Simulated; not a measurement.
# CsHgCl3: Hg on a Cl site

Aim: put Hg on a Cl site into a supercell of CsHgCl3, relax it, and see where its spin, its levels and any extra charge sit.

Method: DFT PBE, scalar-relativistic, plane waves, PAW.

## 1. Starting point

It takes space group Pm-3m (No. 221, cubic). The conventional cell has a = 5.440 Å, b = 5.440 Å, c = 5.440 Å, α = 90.00°, β = 90.00°, γ = 90.00°. Cs (site symmetry m-3m) is surrounded by 12 Cl at 3.85 Å. Around Hg (site symmetry m-3m) lie 6 Cl at 2.72 Å. Around Cl (site symmetry 4/mmm) lie 2 Hg at 2.72 Å and 4 Cs at 3.85 Å.

As a file:

```xyz
40
Lattice="10.8800 0.0000 0.0000 0.0000 10.8800 0.0000 0.0000 0.0000 10.8800" Properties=species:S:1:pos:R:3 pbc="T T T"
Cs    0.0000    0.0000    0.0000
Cs    0.0000    0.0000    5.4400
Cs    0.0000    5.4400    0.0000
Cs    0.0000    5.4400    5.4400
Cs    5.4400    0.0000    0.0000
Cs    5.4400    0.0000    5.4400
Cs    5.4400    5.4400    0.0000
Cs    5.4400    5.4400    5.4400
Hg    2.7200    2.7200    2.7200
Hg    2.7200    2.7200    8.1600
Hg    2.7200    8.1600    2.7200
Hg    2.7200    8.1600    8.1600
Hg    8.1600    2.7200    2.7200
Hg    8.1600    2.7200    8.1600
Hg    8.1600    8.1600    2.7200
Hg    8.1600    8.1600    8.1600
Cl    0.0000    2.7200    2.7200
Cl    0.0000    2.7200    8.1600
Cl    0.0000    8.1600    2.7200
Cl    0.0000    8.1600    8.1600
Cl    5.4400    2.7200    2.7200
Cl    5.4400    2.7200    8.1600
Cl    5.4400    8.1600    2.7200
Cl    5.4400    8.1600    8.1600
Cl    2.7200    0.0000    2.7200
Cl    2.7200    0.0000    8.1600
Cl    2.7200    5.4400    2.7200
Cl    2.7200    5.4400    8.1600
Cl    8.1600    0.0000    2.7200
Cl    8.1600    0.0000    8.1600
Cl    8.1600    5.4400    2.7200
Cl    8.1600    5.4400    8.1600
Cl    2.7200    2.7200    0.0000
Cl    2.7200    2.7200    5.4400
Cl    2.7200    8.1600    0.0000
Cl    2.7200    8.1600    5.4400
Cl    8.1600    2.7200    0.0000
Cl    8.1600    2.7200    5.4400
Cl    8.1600    8.1600    0.0000
Cl    8.1600    8.1600    5.4400
```

The runs take a perfect supercell of 40 atoms; the defect goes to fractional position (0.000, 0.250, 0.250).

## 2. The perfect supercell

File input.yaml:

```yaml
crystal:
  lattice:
    - [10.88, 0.0, 0.0]
    - [0.0, 10.88, 0.0]
    - [0.0, 0.0, 10.88]
  atoms:
    - { symbol: Cs, position: [0.0, 0.0, 0.0] }
    - { symbol: Cs, position: [0.0, 0.0, 0.5] }
    - { symbol: Cs, position: [0.0, 0.5, 0.0] }
    - { symbol: Cs, position: [0.0, 0.5, 0.5] }
    - { symbol: Cs, position: [0.5, 0.0, 0.0] }
    - { symbol: Cs, position: [0.5, 0.0, 0.5] }
    - { symbol: Cs, position: [0.5, 0.5, 0.0] }
    - { symbol: Cs, position: [0.5, 0.5, 0.5] }
    - { symbol: Hg, position: [0.25, 0.25, 0.25] }
    - { symbol: Hg, position: [0.25, 0.25, 0.75] }
    - { symbol: Hg, position: [0.25, 0.75, 0.25] }
    - { symbol: Hg, position: [0.25, 0.75, 0.75] }
    - { symbol: Hg, position: [0.75, 0.25, 0.25] }
    - { symbol: Hg, position: [0.75, 0.25, 0.75] }
    - { symbol: Hg, position: [0.75, 0.75, 0.25] }
    - { symbol: Hg, position: [0.75, 0.75, 0.75] }
    - { symbol: Cl, position: [0.0, 0.25, 0.25] }
    - { symbol: Cl, position: [0.0, 0.25, 0.75] }
    - { symbol: Cl, position: [0.0, 0.75, 0.25] }
    - { symbol: Cl, position: [0.0, 0.75, 0.75] }
    - { symbol: Cl, position: [0.5, 0.25, 0.25] }
    - { symbol: Cl, position: [0.5, 0.25, 0.75] }
    - { symbol: Cl, position: [0.5, 0.75, 0.25] }
    - { symbol: Cl, position: [0.5, 0.75, 0.75] }
    - { symbol: Cl, position: [0.25, 0.0, 0.25] }
    - { symbol: Cl, position: [0.25, 0.0, 0.75] }
    - { symbol: Cl, position: [0.25, 0.5, 0.25] }
    - { symbol: Cl, position: [0.25, 0.5, 0.75] }
    - { symbol: Cl, position: [0.75, 0.0, 0.25] }
    - { symbol: Cl, position: [0.75, 0.0, 0.75] }
    - { symbol: Cl, position: [0.75, 0.5, 0.25] }
    - { symbol: Cl, position: [0.75, 0.5, 0.75] }
    - { symbol: Cl, position: [0.25, 0.25, 0.0] }
    - { symbol: Cl, position: [0.25, 0.25, 0.5] }
    - { symbol: Cl, position: [0.25, 0.75, 0.0] }
    - { symbol: Cl, position: [0.25, 0.75, 0.5] }
    - { symbol: Cl, position: [0.75, 0.25, 0.0] }
    - { symbol: Cl, position: [0.75, 0.25, 0.5] }
    - { symbol: Cl, position: [0.75, 0.75, 0.0] }
    - { symbol: Cl, position: [0.75, 0.75, 0.5] }
basis:
  ecutwfc: 420
  fft_grid_basis: typed
kpoints:
  mp_grid: { grid: [1, 1, 1] }
hamiltonian:
  xc: pbe
scf:
  occupations: { method: gaussian, width: 0.05 }
output:
  forces: true
  stress: false
  eigenvalues: true
  bader: false
  write_density: true
  volumetric_format: npy
```

On the command line:

```
> dft run input.yaml --threads 4 --pin off --max-ram 10240MiB --backend cpu --events-out ev --progress --plain --runs-dir out
```

The program printed, shortened:

```text
Warning: RAYON_NUM_THREADS=4 ignored (pool sized by the plan → 4); use --threads N
[...]
Pseudopotentials: kind: paw
Pseudopotential: Cs, paw, valence charge 9, recommended cutoff 420 eV (normal), Cs.paw
Pseudopotential: Hg, paw, valence charge 20, recommended cutoff 420 eV (normal), Hg.paw
Pseudopotential: Cl, paw, valence charge 7, recommended cutoff 420 eV (normal), Cl.paw
Functional definition: PBE
[...]
Crystal: 40 atoms, lattice volume = 1287.913 Å³
Basis set: ecut = 420 eV, 25269 PW (Γ), exchange–correlation on 150×150×150 points (8 copies of the dense FFT grid, shifted against one another)
Bands: 240, of which v1, the nominal top of the filled ones, is band 200 counted from 1 (199 counted from 0)
[...]
SCF converged after 9 iterations
Free energy (F): -181829.681735 eV
[...]
E sigma→0 (E₀):  -181829.632346 eV
Entropy (-TS):   -0.098778 eV (-2.469 meV/atom)
Fermi energy:    3.354000 eV
[...]
--- Forces (eV/Å), atoms counted from 1 ---
  atom   1  Cs     0.00000000    -0.00000000     0.00000000
  atom   2  Cs     0.00000000    -0.00000000     0.00000000
  atom   3  Cs     0.00000000     0.00000000    -0.00000000
  atom   4  Cs     0.00000000     0.00000000    -0.00000000
  atom   5  Cs     0.00000000     0.00000000     0.00000000
  atom   6  Cs     0.00000000    -0.00000000     0.00000000
  atom   7  Cs     0.00000000     0.00000000     0.00000000
  atom   8  Cs     0.00000000     0.00000000     0.00000000
[...]
--- Band table (eV) ---
[...]
```

Run time: 7.2 s. Hardware: 4 threads of Arm Neoverse V2, shared host; peak memory 1.3 GiB.

## 3. Relaxing the defect cell


File input.yaml:

```yaml
crystal:
  lattice:
    - [10.88, 0.0, 0.0]
    - [0.0, 10.88, 0.0]
    - [0.0, 0.0, 10.88]
  atoms:
    - { symbol: Cs, position: [0.0, 0.0, 0.0], spin: 0.5 }
    - { symbol: Cs, position: [0.0, 0.0, 0.5], spin: 0.5 }
    - { symbol: Cs, position: [0.0, 0.5, 0.0], spin: 0.5 }
    - { symbol: Cs, position: [0.0, 0.5, 0.5], spin: 0.5 }
    - { symbol: Cs, position: [0.5, 0.0, 0.0] }
    - { symbol: Cs, position: [0.5, 0.0, 0.5] }
    - { symbol: Cs, position: [0.5, 0.5, 0.0] }
    - { symbol: Cs, position: [0.5, 0.5, 0.5] }
    - { symbol: Hg, position: [0.2495322771, 0.2493555988, 0.2522690045], spin: 0.5 }
    - { symbol: Hg, position: [0.25, 0.25, 0.75] }
    - { symbol: Hg, position: [0.25, 0.75, 0.25] }
    - { symbol: Hg, position: [0.25, 0.75, 0.75] }
    - { symbol: Hg, position: [0.7518756584, 0.2482687533, 0.2519149683], spin: 0.5 }
    - { symbol: Hg, position: [0.75, 0.25, 0.75] }
    - { symbol: Hg, position: [0.75, 0.75, 0.25] }
    - { symbol: Hg, position: [0.75, 0.75, 0.75] }
    - { symbol: Hg, position: [-0.0022480762, 0.2506110506, 0.2550908841], spin: 0.5 }
    - { symbol: Cl, position: [0.0, 0.25, 0.75] }
    - { symbol: Cl, position: [0.0, 0.75, 0.25] }
    - { symbol: Cl, position: [0.0, 0.75, 0.75] }
    - { symbol: Cl, position: [0.5, 0.25, 0.25] }
    - { symbol: Cl, position: [0.5, 0.25, 0.75] }
    - { symbol: Cl, position: [0.5, 0.75, 0.25] }
    - { symbol: Cl, position: [0.5, 0.75, 0.75] }
    - { symbol: Cl, position: [0.25, 0.0, 0.25], spin: 0.5 }
    - { symbol: Cl, position: [0.25, 0.0, 0.75] }
    - { symbol: Cl, position: [0.25, 0.5, 0.25], spin: 0.5 }
    - { symbol: Cl, position: [0.25, 0.5, 0.75] }
    - { symbol: Cl, position: [0.75, 0.0, 0.25], spin: 0.5 }
    - { symbol: Cl, position: [0.75, 0.0, 0.75] }
    - { symbol: Cl, position: [0.75, 0.5, 0.25], spin: 0.5 }
    - { symbol: Cl, position: [0.75, 0.5, 0.75] }
    - { symbol: Cl, position: [0.25, 0.25, 0.0], spin: 0.5 }
    - { symbol: Cl, position: [0.25, 0.25, 0.5], spin: 0.5 }
    - { symbol: Cl, position: [0.25, 0.75, 0.0] }
    - { symbol: Cl, position: [0.25, 0.75, 0.5] }
    - { symbol: Cl, position: [0.75, 0.25, 0.0], spin: 0.5 }
    - { symbol: Cl, position: [0.75, 0.25, 0.5], spin: 0.5 }
    - { symbol: Cl, position: [0.75, 0.75, 0.0] }
    - { symbol: Cl, position: [0.75, 0.75, 0.5] }
magnetization:
  spin_polarized: true
basis:
  ecutwfc: 420
  fft_grid_basis: typed
kpoints:
  mp_grid: { grid: [1, 1, 1] }
hamiltonian:
  xc: pbe
scf:
  occupations: { method: gaussian, width: 0.05 }
output:
  forces: true
  stress: false
  eigenvalues: false
  bader: false
  write_density: false
  volumetric_format: npy
  populations: true
relax:
  adjacent_minimum: "off"
  max_steps: 30
  f_tol: 0.05
```

On the command line:

```
> dft run input.yaml --threads 4 --pin off --max-ram 10240MiB --backend cpu --events-out ev --progress --plain --runs-dir out
```

The program printed:

```text
settings of this run that can trade accuracy for cost: output.eigenvalues: false. Do not mix this run's numbers with those of runs without the same settings; the input reference describes each key
Warning: RAYON_NUM_THREADS=4 ignored (pool sized by the plan → 4); use --threads N
Engine: dft, aarch64-unknown-linux-gnu
[... 5 set-up lines as earlier in the session ...]
  parameter kappa = 0.804
  parameter beta = 0.06672455060314922
  exchange = pbe_x(kappa = kappa, mu = beta*pi^2/3)
  correlation = pbe_c(beta = beta)
Crystal: 40 atoms, lattice volume = 1287.913 Å³
Basis set: ecut = 420 eV, 25269 PW (Γ), exchange–correlation on 150×150×150 points (8 copies of the dense FFT grid, shifted against one another)
Bands: 253, of which v1, the nominal top of the filled ones, is band 207 counted from 1 (206 counted from 0)
Symmetry: 1 space group operations
Space group: P1 (ITA 1), of the structure as read, at distance tolerance 1.1e-4 Å
Magnetic group: BNS 1.1 (UNI 1), of the structure as read, at distance tolerance 1.1e-4 Å
k-points: 1
Non-local potential: Cs, projectors of the file, l = 0: 3, l = 1: 2, l = 2: 2, l = 3: 2
Non-local potential: Hg, projectors of the file, l = 0: 3, l = 1: 2, l = 2: 2, l = 3: 1
Non-local potential: Cl, projectors of the file, l = 0: 2, l = 1: 2, l = 2: 2
PAW form: soft (Blöchl's): semilocal exchange-correlation on the pseudo side does not see the compensation charge
PAW one-centre angular grid: Cs, 194 points (default); XC on 64 Gauss nodes
PAW one-centre angular grid: Hg, 590 points (default); XC on 64 Gauss nodes
PAW one-centre angular grid: Cl, 110 points (default); XC on 64 Gauss nodes
Initial density: superposition of atomic densities (chi_scale 0.1, normalization cell, long waves kept (reshape's long-wave potential 0.29 eV rms))
Starting moments: Σ|m| = 7.5 μB on 15 of 40 sites
Initial wavefunctions: pseudopotential atomic-orbital guess
Functional: x = pbe(κ = 0.804, μ = 0.2195149727645171), c = pbe(β = 0.06672455060314922)
SCF iter   1: F=—  HF=-194577.133209 eV  |F-HF|=—  |Δ(HF+E_count)|=         —  Δρ=2.30e-2 (↑2.08e-2 ↓2.30e-2)  dr2=4.21e1  dr2_m=1.06e0  M=0.074 μB ∫|m|=0.751 μB  β_m=0.30  ethr=3.10e-3  ⟨swp⟩=10.0  Hψ=2565  notcnv=0  defer=18
preconditioner: auto → Kerker (q_TF=auto, 2.257 Å⁻¹)  [metal: Δε(μ)=0.006 eV  Ē_g=10.631 eV  σ=0.050 eV  W_gap=0.07  n_scr=250 (ndim 8)  ℏωp=18.7 eV  f_vac=0.029  D(μ)=24.49/eV (n_scr^D=146)]
spin=Collinear: Kerker preconditioning applied to the charge; magnetization (m = ρ↑ − ρ↓) channel mixes plain (no charge-response kernel on spin).
SCF iter   2: F=—  HF=-194571.411750 eV  |F-HF|=—  |Δ(HF+E_count)|=    5.72e0  Δρ=1.53e-2 (↑1.39e-2 ↓1.53e-2)  dr2=2.41e1  dr2_m=5.42e-1  M=0.023 μB ∫|m|=0.551 μB  β_m=0.30  ethr=3.10e-3  ⟨swp⟩=3.0  Hψ=874  notcnv=0  defer=78
preconditioner: auto → Resta (q_TF=auto, 2.257 Å⁻¹)  ε∞=4.0  [insulator: Δε(μ)=0.393 eV  Ē_g=10.713 eV  σ=0.050 eV  W_gap=0.59  n_scr=250 (ndim 8)  ℏωp=18.7 eV  f_vac=0.036  D(μ)=31.60/eV (n_scr^D=202)  ε∞_Penn≈4.0]
spin=Collinear: Resta preconditioning applied to the charge; magnetization (m = ρ↑ − ρ↓) channel mixes plain (no charge-response kernel on spin).
SCF iter   3: F=—  HF=-194564.722608 eV  |F-HF|=—  |Δ(HF+E_count)|=    6.69e0  Δρ=7.12e-3 (↑6.98e-3 ↓7.12e-3)  dr2=5.07e0  dr2_m=2.76e-1  M=0.027 μB ∫|m|=0.397 μB  β_m=0.30  ethr=3.10e-3  ⟨swp⟩=3.0  Hψ=884  notcnv=0  defer=80
SCF iter   4: F=—  HF=-194562.944673 eV  |F-HF|=—  |Δ(HF+E_count)|=    1.78e0  Δρ=4.98e-3 (↑4.98e-3 ↓4.60e-3)  dr2=1.41e0  dr2_m=1.26e-1  M=0.427 μB ∫|m|=0.582 μB  β_m=0.30  ethr=1.23e-3  ⟨swp⟩=4.0  Hψ=888  notcnv=0  defer=76
[... 109 lines left out ...]
    - { symbol: Cs, position: [0.501590242666172, 0.5013448572572545, 0.49974450346488924] }
    - { symbol: Hg, position: [0.2627490444361947, 0.25000362056282105, 0.24854284882436536] }
    - { symbol: Hg, position: [0.24958709573219431, 0.24991184699056512, 0.7510916566527894] }
    - { symbol: Hg, position: [0.24892814891442624, 0.7499287739734626, 0.25126936594648586] }
    - { symbol: Hg, position: [0.25156511241238394, 0.7499126138292008, 0.751437623918194] }
    - { symbol: Hg, position: [0.7351295753028276, 0.25002284177897466, 0.24859140527328538] }
    - { symbol: Hg, position: [0.751025844175916, 0.24989157773441217, 0.751280432620629] }
    - { symbol: Hg, position: [0.7498222916576026, 0.749866784326623, 0.2513099318724914] }
    - { symbol: Hg, position: [0.747658503553049, 0.7498794764076471, 0.7516178558040436] }
    - { symbol: Hg, position: [-0.0005997691368250859, 0.24879304784607925, 0.26861141532311206] }
    - { symbol: Cl, position: [-0.010549832577283605, 0.24978598621307047, 0.7360227975517922] }
    - { symbol: Cl, position: [-0.010526039127184156, 0.7509313837675343, 0.2517397906304087] }
    - { symbol: Cl, position: [0.01569037062428766, 0.7499485761547929, 0.7522228474388125] }
    - { symbol: Cl, position: [0.49829913885923455, 0.25214132537331096, 0.20860586614689874] }
    - { symbol: Cl, position: [0.5121476623805338, 0.24994269642685552, 0.76000964534639] }
    - { symbol: Cl, position: [0.509627538322392, 0.7491440192239384, 0.25135385350100753] }
    - { symbol: Cl, position: [0.4855120239525028, 0.750037795123109, 0.7496465718332475] }
    - { symbol: Cl, position: [0.24033783271583878, 0.0010264417175935767, 0.25206939689953506] }
    - { symbol: Cl, position: [0.2510080305842437, 0.01578821301229001, 0.7506399020163543] }
    - { symbol: Cl, position: [0.2380635214464563, 0.4990242652266482, 0.25208055899865806] }
    - { symbol: Cl, position: [0.2510682041096723, 0.48401960612885286, 0.7506707376358837] }
    - { symbol: Cl, position: [0.758424508623239, 0.00408655984262223, 0.25228724795766655] }
    - { symbol: Cl, position: [0.7495311383276837, -0.0036005092523753563, 0.7515479339912311] }
    - { symbol: Cl, position: [0.7610562157018501, 0.49569673960485516, 0.252477915456347] }
    - { symbol: Cl, position: [0.7495348559899031, 0.5033400628718389, 0.7514605347768701] }
    - { symbol: Cl, position: [0.22148314146431505, 0.24967102365483793, 0.011077339069387777] }
    - { symbol: Cl, position: [0.2597499152096871, 0.24987503007526118, 0.48881859785809273] }
    - { symbol: Cl, position: [0.25164647613004004, 0.7499745803004264, 0.008030946485473074] }
    - { symbol: Cl, position: [0.25111758791326644, 0.7498802866846848, 0.4947569600848314] }
    - { symbol: Cl, position: [0.7798396506186378, 0.24976006611994897, 0.010506696093787711] }
    - { symbol: Cl, position: [0.7410788926801867, 0.24984877088443505, 0.489536879167628] }
    - { symbol: Cl, position: [0.7491823322834976, 0.7499738088543075, -0.005939916877936779] }
    - { symbol: Cl, position: [0.7490151268173104, 0.7499141312600398, 0.509068416456208] }
--- Löwdin populations: 40 sites ---
  site symbol       q [e]    m [muB]
     0     Cs      8.2493    -0.0000
     1     Cs      8.2510     0.0000
     2     Cs      8.2491    -0.0000
     3     Cs      8.2509     0.0000
     4     Cs      8.2366     0.0000
     5     Cs      8.2354     0.0000
     6     Cs      8.2367     0.0000
     7     Cs      8.2354     0.0000
     8     Hg     18.8992     0.0000
     9     Hg     18.9180     0.0000
    10     Hg     18.9256     0.0000
    11     Hg     18.9373     0.0000
    12     Hg     18.8937     0.0000
    13     Hg     18.9090     0.0000
    14     Hg     18.9098     0.0000
    15     Hg     18.9360     0.0000
    16     Hg     19.7212     0.0000
    17     Cl      7.5636     0.0000
    18     Cl      7.5658     0.0000
    19     Cl      7.5498     0.0000
    20     Cl      7.6429     0.0000
    21     Cl      7.5646     0.0000
    22     Cl      7.5670     0.0000
    23     Cl      7.5443     0.0000
    24     Cl      7.5875     0.0000
    25     Cl      7.5570     0.0000
    26     Cl      7.5875     0.0000
    27     Cl      7.5570     0.0000
    28     Cl      7.5926     0.0000
    29     Cl      7.5921     0.0000
    30     Cl      7.5924     0.0000
    31     Cl      7.5921     0.0000
    32     Cl      7.5814     0.0000
    33     Cl      7.5852     0.0000
    34     Cl      7.5889     0.0000
    35     Cl      7.5893     0.0000
    36     Cl      7.5849     0.0000
    37     Cl      7.5886     0.0000
    38     Cl      7.5821     0.0000
    39     Cl      7.5827     0.0000
  spilling = 0.004036 (of n_electrons = 413.000000)
settings of this run that can trade accuracy for cost: output.eigenvalues: false. Do not mix this run's numbers with those of runs without the same settings; the input reference describes each key
```

Wall time 2.7 min (4 threads of Arm Neoverse V2, shared host); peak memory 2 GiB.

| step | energy from step 1 (eV) | largest force component (eV/Å) |
| --- | --- | --- |
| 1 | 0.000 | 1.419 |
| 2 | -0.410 | 0.185 |
| 3 | -0.529 | 0.068 |
| 4 | -0.566 | 0.079 |
| 5 | -0.595 | 0.081 |
| 6 | -0.628 | 0.109 |
| 7 | -0.643 | 0.151 |
| 8 | -0.658 | 0.107 |
| 9 | -0.665 | 0.064 |
| 10 | -0.671 | 0.041 |

(Part 1 of 2 ends here.)
